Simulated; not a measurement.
# SiGeH5− (SMILES [SiH2-][GeH3]): single points off equilibrium

A test off equilibrium: a structure displaced at random from a GFN2-xTB minimum is computed at several levels, and each is set against CCSD(T).

The runs use an electronic-structure code, Gaussian basis; single points in def2-TZVPPD.

Correlated methods freeze the cores. Filled d shells of the heavier atoms are correlated.

### Step 1. Where the work starts

SMILES `[SiH2-][GeH3]`, 7 atoms, charge -1, spin multiplicity 1.

Atoms are counted from 1 here; the program's logs count them from 0.

Bond lengths: Si1–Ge2 2.333 Å, Si1–H3 1.343 Å, Si1–H4 1.516 Å, Ge2–H5 1.732 Å, Ge2–H6 1.526 Å, Ge2–H7 1.661 Å. Angles: Ge2–Si1–H3 111.7°, Ge2–Si1–H4 101.1°, H3–Si1–H4 90.9°, Si1–Ge2–H5 111.9°, Si1–Ge2–H6 144.0°, Si1–Ge2–H7 97.7°, H5–Ge2–H6 97.6°, H5–Ge2–H7 94.9°, H6–Ge2–H7 99.9°.

Coordinates:

```xyz
7

Si    0.12780   -1.49840   -0.29520
Ge    0.06160    0.81540   -0.00780
H     0.15470   -2.14340    0.88240
H    -1.34590   -1.81390   -0.46040
H     0.03020    1.65390   -1.52310
H    -0.51250    1.93570    0.85490
H     1.68430    1.05510    0.25360
```

### Step 2. CCSD(T)/def2-TZVPPD

run/in.yaml

```yaml
crystal:
  periodic: [false, false, false]
  atoms:
    - {symbol: Si, position_ang: [0.127800, -1.498400, -0.295200]}
    - {symbol: Ge, position_ang: [0.061600, 0.815400, -0.007800]}
    - {symbol: H, position_ang: [0.154700, -2.143400, 0.882400]}
    - {symbol: H, position_ang: [-1.345900, -1.813900, -0.460400]}
    - {symbol: H, position_ang: [0.030200, 1.653900, -1.523100]}
    - {symbol: H, position_ang: [-0.512500, 1.935700, 0.854900]}
    - {symbol: H, position_ang: [1.684300, 1.055100, 0.253600]}
basis:
  gaussian: {orbitals: "def2-TZVPPD.json"}
total_charge: -1
correlation: {method: ccsd_t}
output: {forces: true}
```

The basis file named in the input lies beside it (Basis Set Exchange, JSON).

The command line of these runs was not kept.

The program printed (excerpt; [...] marks lines left out):

```text
Functional definition: HF
  name "HF"
  cite "Fock, Z. Phys. 61, 126 (1930) doi:10.1007/BF01340294"
  parent pbe
[...]
1063 factors; integrals over basis functions are off by at most 7.9e-4 eV
[...]
mean field -64413.71636957 eV, -2367.1604153967 hartree, gradient 8.7e-6 eV, S^2 0.000000; 0 other end points of the search recorded, 0 dependent functions left out
14 core orbitals not correlated: weight in the atoms' cores, before any rotation towards them, 1.000 or more for the frozen orbitals, at most 0.000 for the correlated occupied ones
reference -64413.71636957 eV, -2367.1604153967 hartree; 12, 12 occupied and 161, 161 virtual orbitals, 1063 factors
second order -11.36607892 eV of doubles, -0.00000000 eV of singles
cycle   1  -11.84977640 eV  change   -4.8e-1 eV  update   9.6e-2
[...]
cycle  12  -12.36512808 eV  change   -6.4e-7 eV  update   2.0e-6
perturbative correction -0.48070875 eV, -0.0176657208 hartree
[...]
working
working
Total energy: -64426.56220641 eV, -2367.6324911931 hartree
Atom 0 at     0.127800    -1.498400    -0.295200 Å, force    -0.429501     0.537827    -4.080376 eV/Å
Atom 1 at     0.061600     0.815400    -0.007800 Å, force     2.035165     1.369972    -1.513351 eV/Å
Atom 2 at     0.154700    -2.143400     0.882400 Å, force     0.357210    -1.358412     3.907365 eV/Å
Atom 3 at    -1.345900    -1.813900    -0.460400 Å, force    -0.294067     0.074515    -0.268411 eV/Å
Atom 4 at     0.030200     1.653900    -1.523100 Å, force    -0.170341    -0.984243     1.432606 eV/Å
Atom 5 at    -0.512500     1.935700     0.854900 Å, force    -0.463970     0.282419     0.506111 eV/Å
Atom 6 at     1.684300     1.055100     0.253600 Å, force    -1.034496     0.077923     0.016056 eV/Å
Dipole moment:    -0.157316     0.650202     0.322396 e Å
```

Wall time 2.7 min (4 threads, shared host); peak memory 3.4 GiB.

### Step 3. PBE0-D4/def2-TZVPPD

Changes to run/in.yaml since step 2:

```diff
@@ -13,3 +13,3 @@
 total_charge: -1
-correlation: {method: ccsd_t}
-output: {forces: true}
+hamiltonian: {xc: pbe0, dispersion: d4}
+output: {forces: true, orbitals: {seedname: orbitals}}
```

The program printed (excerpt; [...] marks lines left out):

```text
Functional definition: PBE0
  name "PBE0"
  cite "Adamo & Barone, J. Chem. Phys. 110, 6158 (1999) doi:10.1063/1.478522"
  cite "Perdew, Burke & Ernzerhof, Phys. Rev. Lett. 77, 3865 (1996) doi:10.1103/PhysRevLett.77.3865"
[... 1 set-up line as earlier in the session ...]
[...]
1043 factors; their error is unknown
[...]
mean field -64466.30051968 eV, -2369.0928472703 hartree, gradient 6.6e-5 eV, S^2 0.000000; 0 other end points of the search recorded, 0 dependent functions left out
[...]
reference -64466.30055719 eV, -2369.0928486488 hartree; 26, 26 occupied and 161, 161 virtual orbitals, 1043 factors
Total energy: -64466.44291417 eV, -2369.0980801714 hartree
Atom 0 at     0.127800    -1.498400    -0.295200 Å, force    -0.355194     0.702516    -4.127022 eV/Å
Atom 1 at     0.061600     0.815400    -0.007800 Å, force     1.984319     1.096219    -1.545831 eV/Å
Atom 2 at     0.154700    -2.143400     0.882400 Å, force     0.326316    -1.387860     3.943923 eV/Å
Atom 3 at    -1.345900    -1.813900    -0.460400 Å, force    -0.326016     0.058028    -0.246499 eV/Å
Atom 4 at     0.030200     1.653900    -1.523100 Å, force    -0.161375    -0.948716     1.381209 eV/Å
Atom 5 at    -0.512500     1.935700     0.854900 Å, force    -0.498956     0.390138     0.573973 eV/Å
Atom 6 at     1.684300     1.055100     0.253600 Å, force    -0.969094     0.089676     0.020246 eV/Å
Dipole moment:    -0.159680     0.636392     0.320476 e Å
```

Wall time 2.2 s (4 threads, shared host); peak memory 0.42 GiB.

### Step 4. wB97M-V/def2-TZVPPD

Changes to run/in.yaml since step 3:

```diff
@@ -13,3 +13,3 @@
 total_charge: -1
-hamiltonian: {xc: pbe0, dispersion: d4}
-output: {forces: true, orbitals: {seedname: orbitals}}
+hamiltonian: {xc: {name: wB97M-V}}
+output: {forces: true}
```

The log in run was not kept; the run's report gives a total energy of -64472.581348 eV.

Run time: 7 s. Hardware: 4 threads, shared host; peak memory 0.54 GiB.

### Step 5. r2SCAN-D4/def2-TZVPPD

Changes to run/in.yaml since step 4:

```diff
@@ -13,3 +13,3 @@
 total_charge: -1
-hamiltonian: {xc: {name: wB97M-V}}
+hamiltonian: {xc: r2scan, dispersion: d4}
 output: {forces: true}
```

The log in run was not kept; the run's report gives a total energy of -64475.874587 eV.

Wall time 2.9 s (4 threads, shared host); peak memory 0.23 GiB.

### Step 6. PBE-D4/def2-TZVPPD

Changes to run/in.yaml since step 5:

```diff
@@ -13,3 +13,3 @@
 total_charge: -1
-hamiltonian: {xc: r2scan, dispersion: d4}
+hamiltonian: {xc: pbe, dispersion: d4}
 output: {forces: true}
```

The log in run was not kept; the run's report gives a total energy of -64464.167784 eV.

It took 1.5 s on 4 threads, shared host; peak memory 0.21 GiB.

### Step 7. SPW92/def2-TZVPPD

Changes to run/in.yaml since step 6:

```diff
@@ -13,3 +13,3 @@
 total_charge: -1
-hamiltonian: {xc: pbe, dispersion: d4}
+hamiltonian: {xc: lda}
 output: {forces: true}
```

The program printed (excerpt; [...] marks lines left out):

```text
Functional definition: SPW92
  name "SPW92"
  cite "Dirac, Proc. Camb. Phil. Soc. 26, 376 (1930) doi:10.1017/S0305004100016108"
  cite "Slater, Phys. Rev. 81, 385 (1951) doi:10.1103/PhysRev.81.385"
  cite "Perdew & Wang, Phys. Rev. B 45, 13244 (1992) doi:10.1103/PhysRevB.45.13244"
[...]
973 factors; their error is unknown
[...]
mean field -64358.12871167 eV, -2365.1176066474 hartree, gradient 3.8e-5 eV, S^2 0.000000; 0 other end points of the search recorded, 0 dependent functions left out
[...]
reference -64358.12875737 eV, -2365.1176083268 hartree; 26, 26 occupied and 161, 161 virtual orbitals, 973 factors
Total energy: -64358.12875737 eV, -2365.1176083268 hartree
Atom 0 at     0.127800    -1.498400    -0.295200 Å, force    -0.141144     1.065129    -4.184083 eV/Å
Atom 1 at     0.061600     0.815400    -0.007800 Å, force     1.811372     0.699994    -1.500216 eV/Å
Atom 2 at     0.154700    -2.143400     0.882400 Å, force     0.259376    -1.436926     3.974873 eV/Å
Atom 3 at    -1.345900    -1.813900    -0.460400 Å, force    -0.404507     0.040322    -0.195480 eV/Å
Atom 4 at     0.030200     1.653900    -1.523100 Å, force    -0.113142    -0.913186     1.352007 eV/Å
Atom 5 at    -0.512500     1.935700     0.854900 Å, force    -0.463919     0.460496     0.566734 eV/Å
Atom 6 at     1.684300     1.055100     0.253600 Å, force    -0.948036     0.084170    -0.013836 eV/Å
Dipole moment:    -0.130884     0.617642     0.282239 e Å
```

Run time: 1 s. Hardware: 4 threads, shared host; peak memory 0.21 GiB.

### Step 8. BHLYP-D4/def2-TZVPPD

Changes to run/in.yaml since step 7:

```diff
@@ -13,3 +13,3 @@
 total_charge: -1
-hamiltonian: {xc: lda}
+hamiltonian: {xc: {name: BHLYP}, dispersion: d4}
 output: {forces: true}
```

The log in run was not kept; the run's report gives a total energy of -64476.329825 eV.

It took 2.3 s on 4 threads, shared host; peak memory 0.42 GiB.

### Step 9. Side by side

```csv
method,RMS force component (eV/Å),RMS error against CCSD(T) (eV/Å),angle to CCSD(T) forces (°)
CCSD(T),1.504,reference,reference
PBE0-D4,1.503,0.083,3.2
wB97M-V,1.484,0.035,1.1
r2SCAN-D4,1.495,0.090,3.4
PBE-D4,1.498,0.192,7.3
SPW92,1.498,0.215,8.2
BHLYP-D4,1.482,0.084,3.1
```

What each level took, beside its miss in the forces (shared host):

```csv
method,time,RMS force error (eV/Å)
CCSD(T),2.7 min,0
PBE0-D4,2.2 s,0.083
wB97M-V,7 s,0.035
r2SCAN-D4,2.9 s,0.090
PBE-D4,1.5 s,0.192
SPW92,1 s,0.215
BHLYP-D4,2.3 s,0.084
```

### Step 10. Results

```
              quantity                                                                                          value
   RMS force component                                                           1.482 to 1.504 eV/Å over the methods
       RMS force error  PBE0-D4 0.083, wB97M-V 0.035, r2SCAN-D4 0.090, PBE-D4 0.192, SPW92 0.215, BHLYP-D4 0.084 eV/Å
HOMO and LUMO, PBE0-D4                                                                              -0.42 and 3.84 eV
         T1 diagnostic                                                                                          0.014
```

The forces of wB97M-V come nearest to CCSD(T), those of SPW92 are farthest. Frozen-core CCSD(T) forces in triple zeta carry basis errors of their own, and this is one geometry, so small gaps rank nothing.
